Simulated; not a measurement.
# C: compression at zero temperature, part 3 of 4

Aim: relax C at pressures from -3 to 60 GPa within the symmetry of the start, and follow volume, cell shape and gap.

DFT LDA, scalar-relativistic, plane waves, PAW. Earlier steps stand in the parts before.

### Step 8. Target pressure 15 GPa

Input file input.yaml:

```yaml
crystal:
  lattice:
    - [2.0539171019, -1.185392804, -0.0129509146]
    - [2.0539171019, 1.185392804, -0.0129509146]
    - [-1.3545303143, 0.0, 2.8898603432]
  atoms:
    - { symbol: C, position: [0.8335297931, 0.8335297931, 0.00071883] }
    - { symbol: C, position: [0.1664702069, 0.1664702069, 0.99928117] }
basis:
  ecutwfc: 420
kpoints:
  mp_grid: { grid: [18, 18, 12] }
hamiltonian:
  xc: lda
scf:
  occupations: { method: gaussian, width: 0.01 }
output:
  forces: true
  stress: true
  eigenvalues: true
relax:
  adjacent_minimum: "off"
  f_tol: 0.008
  max_steps: 50
  cell: { stress_tol: 0.08, p_target: 15.0 }
```

Run with:

```console
$ dft run input.yaml --threads 1 --pin off --max-ram 2560MiB --backend cpu --events-out ev --progress --plain --runs-dir out
```

What it wrote:

```text
Warning: RAYON_NUM_THREADS=1 ignored (pool sized by the plan → 1); use --threads N
Engine: dft, x86_64-unknown-linux-gnu
Pseudopotentials: kind: paw
Pseudopotential: C, paw, valence charge 4, recommended cutoff 420 eV (normal), C.paw
Functional definition: SPW92
  exchange = slater_x
  correlation = pw_c
Crystal: 2 atoms, lattice volume = 14.030 Å³
Basis set: ecut = 420 eV, 267 PW (Γ)
Bands: 8, of which v1, the nominal top of the filled ones, is band 4 counted from 1 (3 counted from 0)
Symmetry: 4 space group operations
Space group: C2/m (ITA 12), of the structure as read, at distance tolerance 2.4e-5 Å
k-points: 1037 of 3888
Non-local potential: C, projectors of the file, l = 0: 2, l = 1: 2, l = 2: 1
PAW form: soft (Blöchl's): semilocal exchange-correlation on the pseudo side does not see the compensation charge
PAW frozen core: C, regenerated for the run's functional, and the local potential with it (the file was generated under x = pbe(κ = 0.804, μ = 0.2195149727645171), c = pbe(β = 0.06672455060314922))
PAW one-centre angular grid: C, 110 points (default); XC on 64 Gauss nodes
Initial density: superposition of atomic densities (neutral atoms: chi_scale 0, normalization atom), corrected by the library's trained network
Initial wavefunctions: pseudopotential atomic-orbital guess
Functional: x = slater, c = lda
SCF iter   1: F=—  HF=-485.776669 eV  |F-HF|=—  |Δ(HF+E_count)|=         —  Δρ=6.44e-3  dr2=4.04e-3  ethr=1.77e-3  ⟨swp⟩=5.2  Hψ=55501  notcnv=0
preconditioner: auto → none  [insulator: Δε(μ)=0.462 eV  Ē_g=19.904 eV  σ=0.010 eV  W_gap=1.00  n_scr=2 (ndim 8)  ℏωp=28.0 eV  f_vac=0.000  D(μ)=0.00/eV (n_scr^D=0)  ε∞_Penn≈3.0]
SCF iter   2: F=—  HF=-485.775882 eV  |F-HF|=—  |Δ(HF+E_count)|=   7.87e-4  Δρ=2.87e-3  dr2=4.61e-4  ethr=5.05e-5  ⟨swp⟩=2.4  Hψ=21519  notcnv=0
SCF iter   3: F=—  HF=-485.775830 eV  |F-HF|=—  |Δ(HF+E_count)|=   5.26e-5  Δρ=6.02e-4  dr2=1.86e-5  ethr=5.76e-6  ⟨swp⟩=2.3  Hψ=12515  notcnv=0
SCF iter   4: F=—  HF=-485.775830 eV  |F-HF|=—  |Δ(HF+E_count)|=   1.69e-9  Δρ=2.78e-5  dr2=4.14e-8  ethr=2.32e-7  ⟨swp⟩=1.6  Hψ=10066  notcnv=0
iter 5 did not close the SCF: its close was put off for the readings that it lacked (scf_convergence_deferred on its scf_iter line)
SCF iter   5: F=-485.775830 eV  HF=-485.775830 eV  |F-HF|=1.59e-10  |Δ(HF+E_count)|=   1.22e-8  Δρ=2.44e-6  dr2=3.50e-10  ethr=5.18e-10  ⟨swp⟩=2.1  Hψ=12256  notcnv=0
SCF iter   6: F=-485.775830 eV  HF=-485.775830 eV  |F-HF|=1.71e-12  |Δ(HF+E_count)|=  3.50e-11  Δρ=4.49e-7  dr2=9.40e-12  ethr=4.37e-12  ⟨swp⟩=1.4  Hψ=24625  notcnv=0
SCF 1 converged in 6 iterations: F = -485.775830 eV  dr2 = 9.40e-12
relax step   1: F+E_penalty+E_count = -485.77582963 eV  Δ(F+E_penalty+E_count) = +0.000e0 eV  max|allowed force component| = 3.473e-2 eV/Å  Δτ_max = 0.0000 Å  P = +38.217 GPa  Ω = 14.030 Å³  (6 SCF iters, dr2 threshold 1.00e-7 eV, accepted)
[... 14 lines left out ...]
relax step   2: F+E_penalty+E_count = -485.80865812 eV  Δ(F+E_penalty+E_count) = -3.283e-2 eV  max|allowed force component| = 1.047e-1 eV/Å  Δτ_max = 0.0001 Å  P = +24.412 GPa  Ω = 13.748 Å³  energy of the carried Pulay correction = +1.581e-3 eV  (6 SCF iters, dr2 threshold 2.00e-7 eV, accepted)
[... 25 lines left out ...]
relax step   4: F+E_penalty+E_count = -485.86602874 eV  Δ(F+E_penalty+E_count) = +1.382e-2 eV  max|allowed force component| = 4.425e-3 eV/Å  Δτ_max = 0.0009 Å  P = +15.022 GPa  Ω = 14.266 Å³  energy of the carried Pulay correction = -1.294e-3 eV  (6 SCF iters, dr2 threshold 2.00e-7 eV, accepted)
[... 29 lines left out ...]
relax step   6: F+E_penalty+E_count = -485.86780925 eV  Δ(F+E_penalty+E_count) = -5.903e-4 eV  max|allowed force component| = 1.234e-3 eV/Å  Δτ_max = 0.0002 Å  P = +15.002 GPa  Ω = 14.272 Å³  energy of the carried Pulay correction = -3.984e-5 eV  (7 SCF iters, dr2 threshold 7.75e-8 eV, accepted)
[... 14 lines left out ...]
relax step   7: F+E_penalty+E_count = -485.86785111 eV  Δ(F+E_penalty+E_count) = -4.186e-5 eV  max|allowed force component| = 1.216e-3 eV/Å  Δτ_max = 0.0000 Å  P = +15.004 GPa  Ω = 14.272 Å³  stress off target by 8.09e-3 GPa  SCF on the basis re-selected at this cell (its energy is not comparable with the rows above)  (7 SCF iters)
[... 1 line left out ...]
SCF converged after 7 iterations
Free energy (F): -485.867851 eV
Harris-Foulkes:  -485.867851 eV  (|F-HF|=0.00e0)
Internal energy: -485.867851 eV  (E = F + TS)
E sigma→0 (E₀):  -485.867851 eV
Fermi energy:    9.486946 eV
--- Per-component energies (eV) ---
  E_band       = 0.718982
  E_kinetic    = 185.774587
  E_local      = -229.962168  (includes V_loc(G=0)·N_el)
  E_nonlocal   = 57.720162
  E_hartree    = 61.351758
  E_xc         = -96.267067
  E_vxc        = -119.750743  (∫ρ·V_xc dr)
  E_paw        = -184.153877  (= ΣΔE_a)
  E_vpaw       = -15.766392  (= ΣTr[D̂ρ^β])
  E_aug_tail   = 0.000021  (compensation charges beyond the density's cutoff)
  E_ewald      = -280.456932
  E_core_change = 0.125665  (= ΣΔE_core)
  E_smearing   = -0.000000  (= −TS)
  E_closure    = -0.000000  (closes the sum)
  Σ components = -485.867851   (vs F -485.867851, Δ=0.00e0)
--- Forces (eV/Å), atoms counted from 1 ---
  atom   1  C      0.00121565    -0.00000000    -0.00072673
  atom   2  C     -0.00121565     0.00000000     0.00072673
  max |Σ_I F_I| component: 0.00e0 eV/Å
--- Stress (GPa, compression-positive) ---
       15.008071      -0.000000       0.000127
       -0.000000      14.995535      -0.000000
        0.000127      -0.000000      15.007245
  P = ⅓ Tr σ = 15.0036 GPa (150.036 kbar)
--- Band table (eV; the first three rows and the last of 1037) ---
  k-point 0: bands = ["-10.9118", "3.8381", "6.4363", "6.4365", "15.3253", "18.1221", "18.1250", "20.9333"]
  k-point 1: bands = ["-10.8527", "3.4420", "6.4301", "6.4303", "15.9333", "18.1103", "18.1130", "20.9710"]
  k-point 2: bands = ["-10.6845", "2.4815", "6.4132", "6.4132", "17.5225", "18.0774", "18.0796", "21.0781"]
  k-point 1036: bands = ["-5.0776", "-4.3190", "2.9474", "7.7857", "11.5708", "18.0222", "22.4064", "23.6527"]
--- Relaxed structure (5 steps of the walk, 5 accepted, 2 SCFs on fresh bases) ---
  F+E_penalty+E_count = -485.86785111 eV   max|allowed force component| = 1.216e-3 eV/Å   (the final SCF, on the basis selected at the relaxed cell)
  cell:  # Å, volume = 14.2723 Å³
    - [2.096368431716168, -1.210409688472059, -0.011210636292277951]
    - [2.096368431716168, 1.210409688472059, -0.011210636292277951]
    - [-1.3805202282767342, 2.2751180434762623e-19, 2.819697194800098]
  atoms:
    - { symbol: C, position: [0.833799784360009, 0.833799784360009, 0.0013946676486264083] }
    - { symbol: C, position: [0.1662002156399911, 0.1662002156399911, 0.9986053323513739] }
```

It took 69 s on 1 thread of Oxide Virtual Turin-like (Zen 5), shared host; peak memory 0.49 GiB.

Relaxation path:

```csv
step,E - E(step 1) (eV/cell),largest force component (eV/Å),pressure (GPa),volume (Å³)
1,0.0000,0.0347,38.22,14.03
2,-0.0328,0.1047,24.41,13.75
3,-0.1040,0.0386,13.30,14.43
4,-0.0902,0.0044,15.02,14.27
5,-0.0914,0.0048,15.13,14.27
6,-0.0920,0.0012,15.00,14.27
7,-0.0920,0.0012,15.00,14.27
```

Step 1 is the start. Steps 5, 7 each repeat the geometry before them on a plane-wave basis chosen anew, so the energy can jump there without any move.

Lengths and angles in the start's conventional setting:

«Before» is this run's own start.

|  | before | after | change |
| --- | --- | --- | --- |
| a (Å) | 2.371 | 2.421 | +2.1 % |
| b (Å) | 2.371 | 2.421 | +2.1 % |
| c (Å) | 8.644 | 8.437 | -2.4 % |
| α (°) | 89.94 | 90.04 | +0.1 % |
| β (°) | 90.06 | 89.96 | -0.1 % |
| γ (°) | 120.02 | 120.00 | 0.0 % |
| volume (Å³/atom) | 7.02 | 7.14 | +1.7 % |
| shortest distance (Å) | 1.369 | 1.398 | +2.1 % |
| space group (0.01 Å) | R-3m | R-3m | same |

### Step 9. The gap over the whole zone at 15 GPa

Input file input.yaml:

```yaml
crystal:
  lattice:
    - [2.0963684317, -1.2104096885, -0.0112106363]
    - [2.0963684317, 1.2104096885, -0.0112106363]
    - [-1.3805202283, 0.0, 2.8196971948]
  atoms:
    - { symbol: C, position: [0.8337997844, 0.8337997844, 0.0013946676] }
    - { symbol: C, position: [0.1662002156, 0.1662002156, 0.9986053324] }
basis:
  ecutwfc: 420
kpoints:
  mp_grid: { grid: [18, 18, 12] }
  band_path: { path: [VBM, CBM], npoints: 2 }
hamiltonian:
  xc: lda
scf:
  occupations: { method: gaussian, width: 0.01 }
output:
  forces: true
  stress: true
  eigenvalues: true
checkpoint:
  read: start.run
  write: ck
  compress: false
  write_wavefunctions: false
  write_every: 100000
```

Run with:

```console
$ dft run input.yaml --threads 1 --pin off --max-ram 2560MiB --backend cpu --events-out ev --progress --plain --runs-dir out
```

What it wrote, shortened:

```text
Warning: RAYON_NUM_THREADS=1 ignored (pool sized by the plan → 1); use --threads N
[...]
[... 3 set-up lines as earlier in the session ...]
[...]
Crystal: 2 atoms, lattice volume = 14.272 Å³
Basis set: ecut = 420 eV, 273 PW (Γ)
Bands: 8, of which v1, the nominal top of the filled ones, is band 4 counted from 1 (3 counted from 0)
[... 1 set-up line as earlier in the session ...]
[...]
WARN: the band path's VBM lies 0.004 eV over its CBM: any gap on the run's own k-points comes from their sampling
[...]
E sigma→0 (E₀):  -485.867851 eV
Fermi energy:    9.486947 eV
[...]
--- Forces (eV/Å), atoms counted from 1 ---
  atom   1  C      0.00121558    -0.00000000    -0.00072662
  atom   2  C     -0.00121558     0.00000000     0.00072662
[...]
--- Stress (GPa, compression-positive) ---
       15.008144      -0.000000       0.000127
       -0.000000      14.995607       0.000000
        0.000127       0.000000      15.007244
  P = ⅓ Tr σ = 15.0037 GPa (150.037 kbar)
--- Band table (eV; the first three rows and the last of 1037) ---
  k-point 0: bands = ["-10.9117", "3.8381", "6.4363", "6.4366", "15.3253", "18.1221", "18.1250", "20.9333"]
[...]
```

It took 15 s on 1 thread of Oxide Virtual Turin-like (Zen 5), shared host; peak memory 0.43 GiB.

Off the mesh the bands overlap: the crystal is a metal here.

### Step 10. Target pressure 30 GPa

Input file input.yaml:

```yaml
crystal:
  lattice:
    - [2.0412040674, -1.1785586645, -0.0109156368]
    - [2.0412040674, 1.1785586645, -0.0109156368]
    - [-1.344192873, 0.0, 2.7454989761]
  atoms:
    - { symbol: C, position: [0.8337997844, 0.8337997844, 0.0013946676] }
    - { symbol: C, position: [0.1662002156, 0.1662002156, 0.9986053324] }
basis:
  ecutwfc: 420
kpoints:
  mp_grid: { grid: [18, 18, 14] }
hamiltonian:
  xc: lda
scf:
  occupations: { method: gaussian, width: 0.01 }
output:
  forces: true
  stress: true
  eigenvalues: true
relax:
  adjacent_minimum: "off"
  f_tol: 0.008
  max_steps: 50
  cell: { stress_tol: 0.08, p_target: 30.0 }
```

Run with:

```console
$ dft run input.yaml --threads 1 --pin off --max-ram 2560MiB --backend cpu --events-out ev --progress --plain --runs-dir out
```

What it wrote:

```text
Warning: RAYON_NUM_THREADS=1 ignored (pool sized by the plan → 1); use --threads N
[... 6 set-up lines as earlier in the session ...]
Crystal: 2 atoms, lattice volume = 13.175 Å³
Basis set: ecut = 420 eV, 255 PW (Γ)
Bands: 8, of which v1, the nominal top of the filled ones, is band 4 counted from 1 (3 counted from 0)
[... 2 set-up lines as earlier in the session ...]
k-points: 1208 of 4536
[... 7 set-up lines as earlier in the session ...]
SCF iter   1: F=—  HF=-485.649792 eV  |F-HF|=—  |Δ(HF+E_count)|=         —  Δρ=6.71e-3  dr2=4.75e-3  ethr=1.77e-3  ⟨swp⟩=5.2  Hψ=64415  notcnv=0
preconditioner: auto → none  [insulator: Δε(μ)=0.079 eV  Ē_g=20.362 eV  σ=0.010 eV  W_gap=1.00  n_scr=2 (ndim 8)  ℏωp=28.9 eV  f_vac=0.000  D(μ)=0.00/eV (n_scr^D=0)  ε∞_Penn≈3.0]
SCF iter   2: F=—  HF=-485.648568 eV  |F-HF|=—  |Δ(HF+E_count)|=   1.22e-3  Δρ=2.81e-3  dr2=6.14e-4  ethr=5.94e-5  ⟨swp⟩=2.2  Hψ=24632  notcnv=0
SCF iter   3: F=—  HF=-485.648410 eV  |F-HF|=—  |Δ(HF+E_count)|=   1.58e-4  Δρ=4.40e-4  dr2=1.12e-5  ethr=7.68e-6  ⟨swp⟩=3.0  Hψ=18789  notcnv=0
SCF iter   4: F=—  HF=-485.648409 eV  |F-HF|=—  |Δ(HF+E_count)|=   4.62e-7  Δρ=3.37e-5  dr2=9.10e-8  ethr=1.39e-7  ⟨swp⟩=2.1  Hψ=14076  notcnv=0
iter 5 did not close the SCF: its close was put off for the readings that it lacked (scf_convergence_deferred on its scf_iter line)
SCF iter   5: F=-485.648409 eV  HF=-485.648409 eV  |F-HF|=2.84e-11  |Δ(HF+E_count)|=   3.46e-8  Δρ=2.79e-6  dr2=2.99e-10  ethr=1.14e-9  ⟨swp⟩=2.7  Hψ=14421  notcnv=0
SCF iter   6: F=-485.648409 eV  HF=-485.648409 eV  |F-HF|=8.19e-12  |Δ(HF+E_count)|=  1.14e-12  Δρ=3.10e-7  dr2=1.15e-11  ethr=3.73e-12  ⟨swp⟩=1.3  Hψ=29257  notcnv=0
SCF 1 converged in 6 iterations: F = -485.648409 eV  dr2 = 1.15e-11
relax step   1: F+E_penalty+E_count = -485.64840931 eV  Δ(F+E_penalty+E_count) = +0.000e0 eV  max|allowed force component| = 2.545e-2 eV/Å  Δτ_max = 0.0000 Å  P = +51.124 GPa  Ω = 13.175 Å³  (6 SCF iters, dr2 threshold 1.00e-7 eV, accepted)
[... 14 lines left out ...]
relax step   2: F+E_penalty+E_count = -485.65442205 eV  Δ(F+E_penalty+E_count) = -6.013e-3 eV  max|allowed force component| = 1.680e-1 eV/Å  Δτ_max = 0.0001 Å  P = +39.537 GPa  Ω = 12.855 Å³  energy of the carried Pulay correction = +1.919e-3 eV  (6 SCF iters, dr2 threshold 2.00e-7 eV, accepted)
[... 27 lines left out ...]
relax step   4: F+E_penalty+E_count = -485.71625875 eV  Δ(F+E_penalty+E_count) = +6.751e-3 eV  max|allowed force component| = 2.442e-2 eV/Å  Δτ_max = 0.0008 Å  P = +29.870 GPa  Ω = 13.150 Å³  energy of the carried Pulay correction = +1.490e-4 eV  (6 SCF iters, dr2 threshold 2.00e-7 eV, accepted)
[... 29 lines left out ...]
relax step   6: F+E_penalty+E_count = -485.71529595 eV  Δ(F+E_penalty+E_count) = -3.126e-6 eV  max|allowed force component| = 7.130e-4 eV/Å  Δτ_max = 0.0003 Å  P = +30.001 GPa  Ω = 13.144 Å³  energy of the carried Pulay correction = +1.813e-4 eV  (7 SCF iters, dr2 threshold 4.28e-9 eV, accepted)
[... 28 lines left out ...]
relax step   8: F+E_penalty+E_count = -485.71319721 eV  Δ(F+E_penalty+E_count) = +1.911e-3 eV  max|allowed force component| = 2.182e-4 eV/Å  Δτ_max = 0.0001 Å  P = +29.995 GPa  Ω = 13.134 Å³  energy of the carried Pulay correction = +7.392e-5 eV  (7 SCF iters, dr2 threshold 1.72e-7 eV, accepted)
[... 16 lines left out ...]
relax step   9: F+E_penalty+E_count = -485.71311916 eV  Δ(F+E_penalty+E_count) = +7.805e-5 eV  max|allowed force component| = 2.111e-4 eV/Å  Δτ_max = 0.0000 Å  P = +29.992 GPa  Ω = 13.134 Å³  stress off target by 1.80e-2 GPa  SCF on the basis re-selected at this cell (its energy is not comparable with the rows above)  (8 SCF iters)
[... 1 line left out ...]
SCF converged after 8 iterations
Free energy (F): -485.713119 eV
Harris-Foulkes:  -485.713119 eV  (|F-HF|=1.71e-13)
Internal energy: -485.713119 eV  (E = F + TS)
E sigma→0 (E₀):  -485.713119 eV
Fermi energy:    10.777559 eV
--- Per-component energies (eV) ---
  E_band       = 9.369947
  E_kinetic    = 187.988982
  E_local      = -204.598356  (includes V_loc(G=0)·N_el)
  E_nonlocal   = 58.200394
  E_hartree    = 52.198413
  E_xc         = -96.947681
  E_vxc        = -120.634290  (∫ρ·V_xc dr)
  E_paw        = -184.342639  (= ΣΔE_a)
  E_vpaw       = -15.983633  (= ΣTr[D̂ρ^β])
  E_aug_tail   = 0.000025  (compensation charges beyond the density's cutoff)
  E_ewald      = -298.337922
  E_core_change = 0.125665  (= ΣΔE_core)
  E_smearing   = -0.000000  (= −TS)
  E_closure    = -0.000000  (closes the sum)
  Σ components = -485.713119   (vs F -485.713119, Δ=0.00e0)
--- Forces (eV/Å), atoms counted from 1 ---
  atom   1  C     -0.00021109    -0.00000000     0.00002604
  atom   2  C      0.00021109     0.00000000    -0.00002604
  max |Σ_I F_I| component: 2.71e-20 eV/Å
--- Stress (GPa, compression-positive) ---
       29.997571      -0.000000      -0.000606
       -0.000000      29.997422       0.000000
       -0.000606       0.000000      29.982013
  P = ⅓ Tr σ = 29.9923 GPa (299.923 kbar)
--- Band table (eV; the first three rows and the last of 1208) ---
  k-point 0: bands = ["-10.1927", "5.6750", "7.6669", "7.6671", "17.7675", "19.4921", "19.4924", "22.1849"]
  k-point 1: bands = ["-10.1323", "5.2871", "7.6587", "7.6589", "18.3177", "19.4799", "19.4803", "22.2238"]
  k-point 2: bands = ["-9.9566", "4.3116", "7.6357", "7.6358", "19.4445", "19.4449", "19.7729", "22.3345"]
  k-point 1207: bands = ["-4.1201", "-3.4113", "4.1434", "9.2917", "12.8372", "19.7296", "24.3411", "26.0545"]
--- Relaxed structure (7 steps of the walk, 7 accepted, 2 SCFs on fresh bases) ---
  F+E_penalty+E_count = -485.71311916 eV   max|allowed force component| = 2.111e-4 eV/Å   (the final SCF, on the basis selected at the relaxed cell)
  cell:  # Å, volume = 13.1338 Å³
    - [2.0801622325523144, -1.201023020182454, -0.012028459274555972]
    - [2.0801622325523144, 1.201023020182454, -0.012028459274555993]
    - [-1.3719278762333975, -2.4212139682257976e-17, 2.6364571928491407]
  atoms:
    - { symbol: C, position: [0.8344264131193057, 0.8344264131193057, 0.0032768387394781634] }
    - { symbol: C, position: [0.1655735868806945, 0.1655735868806945, 0.9967231612605217] }
```

Wall time 87 s (1 thread of Oxide Virtual Turin-like (Zen 5), shared host); peak memory 0.51 GiB.

Relaxation path:

| step | E - E(step 1) (eV/cell) | largest force component (eV/Å) | pressure (GPa) | volume (Å³) |
| --- | --- | --- | --- | --- |
| 1 | 0.0000 | 0.0254 | 51.12 | 13.17 |
| 2 | -0.0060 | 0.1680 | 39.54 | 12.86 |
| 3 | -0.0746 | 0.0374 | 29.76 | 13.19 |
| 4 | -0.0678 | 0.0244 | 29.87 | 13.15 |
| 5 | -0.0669 | 0.0083 | 29.97 | 13.14 |
| 6 | -0.0669 | 0.0007 | 30.00 | 13.14 |
| 7 | -0.0667 | 0.0007 | 29.94 | 13.14 |
| 8 | -0.0648 | 0.0002 | 30.00 | 13.13 |
| 9 | -0.0647 | 0.0002 | 29.99 | 13.13 |

Step 1 is the start. Steps 7, 9 each repeat the geometry before them on a plane-wave basis chosen anew, so the energy can jump there without any move.

Lengths and angles in the start's conventional setting:

«Before» is this run's own start.

|  | before | after | change |
| --- | --- | --- | --- |
| a (Å) | 2.357 | 2.402 | +1.9 % |
| b (Å) | 2.357 | 2.402 | +1.9 % |
| c (Å) | 8.215 | 7.885 | -4.0 % |
| α (°) | 90.04 | 89.99 | 0.0 % |
| β (°) | 89.96 | 90.01 | 0.0 % |
| volume (Å³/atom) | 6.59 | 6.57 | -0.3 % |
| shortest distance (Å) | 1.361 | 1.387 | +1.9 % |
| space group (0.01 Å) | R-3m | R-3m | same |

### Step 11. The gap over the whole zone at 30 GPa

Input file input.yaml:

```yaml
crystal:
  lattice:
    - [2.0801622326, -1.2010230202, -0.0120284593]
    - [2.0801622326, 1.2010230202, -0.0120284593]
    - [-1.3719278762, 0.0, 2.6364571928]
  atoms:
    - { symbol: C, position: [0.8344264131, 0.8344264131, 0.0032768387] }
    - { symbol: C, position: [0.1655735869, 0.1655735869, 0.9967231613] }
basis:
  ecutwfc: 420
kpoints:
  mp_grid: { grid: [18, 18, 14] }
  band_path: { path: [VBM, CBM], npoints: 2 }
hamiltonian:
  xc: lda
scf:
  occupations: { method: gaussian, width: 0.01 }
output:
  forces: true
  stress: true
  eigenvalues: true
checkpoint:
  read: start.run
  write: ck
  compress: false
  write_wavefunctions: false
  write_every: 100000
```

Run with:

```console
$ dft run input.yaml --threads 1 --pin off --max-ram 2560MiB --backend cpu --events-out ev --progress --plain --runs-dir out
```

What it wrote, shortened:

```text
[...]
SCF converged after 6 iterations
Free energy (F): -485.713119 eV
[...]
E sigma→0 (E₀):  -485.713119 eV
Fermi energy:    10.777560 eV
[...]
--- Forces (eV/Å), atoms counted from 1 ---
  atom   1  C     -0.00021077    -0.00000000     0.00002595
  atom   2  C      0.00021077     0.00000000    -0.00002595
[...]
--- Stress (GPa, compression-positive) ---
       29.997620      -0.000000      -0.000606
       -0.000000      29.997477       0.000000
       -0.000606       0.000000      29.982008
  P = ⅓ Tr σ = 29.9924 GPa (299.924 kbar)
--- Band table (eV; the first three rows and the last of 1208) ---
  k-point 0: bands = ["-10.1927", "5.6750", "7.6669", "7.6671", "17.7675", "19.4921", "19.4924", "22.1849"]
[...]
```

Wall time 13 s (1 thread of Oxide Virtual Turin-like (Zen 5), shared host); peak memory 0.46 GiB.

A band crosses the Fermi level between the mesh points, so the gap seen on the mesh is not there.

(Continued in part 4 of 4.)
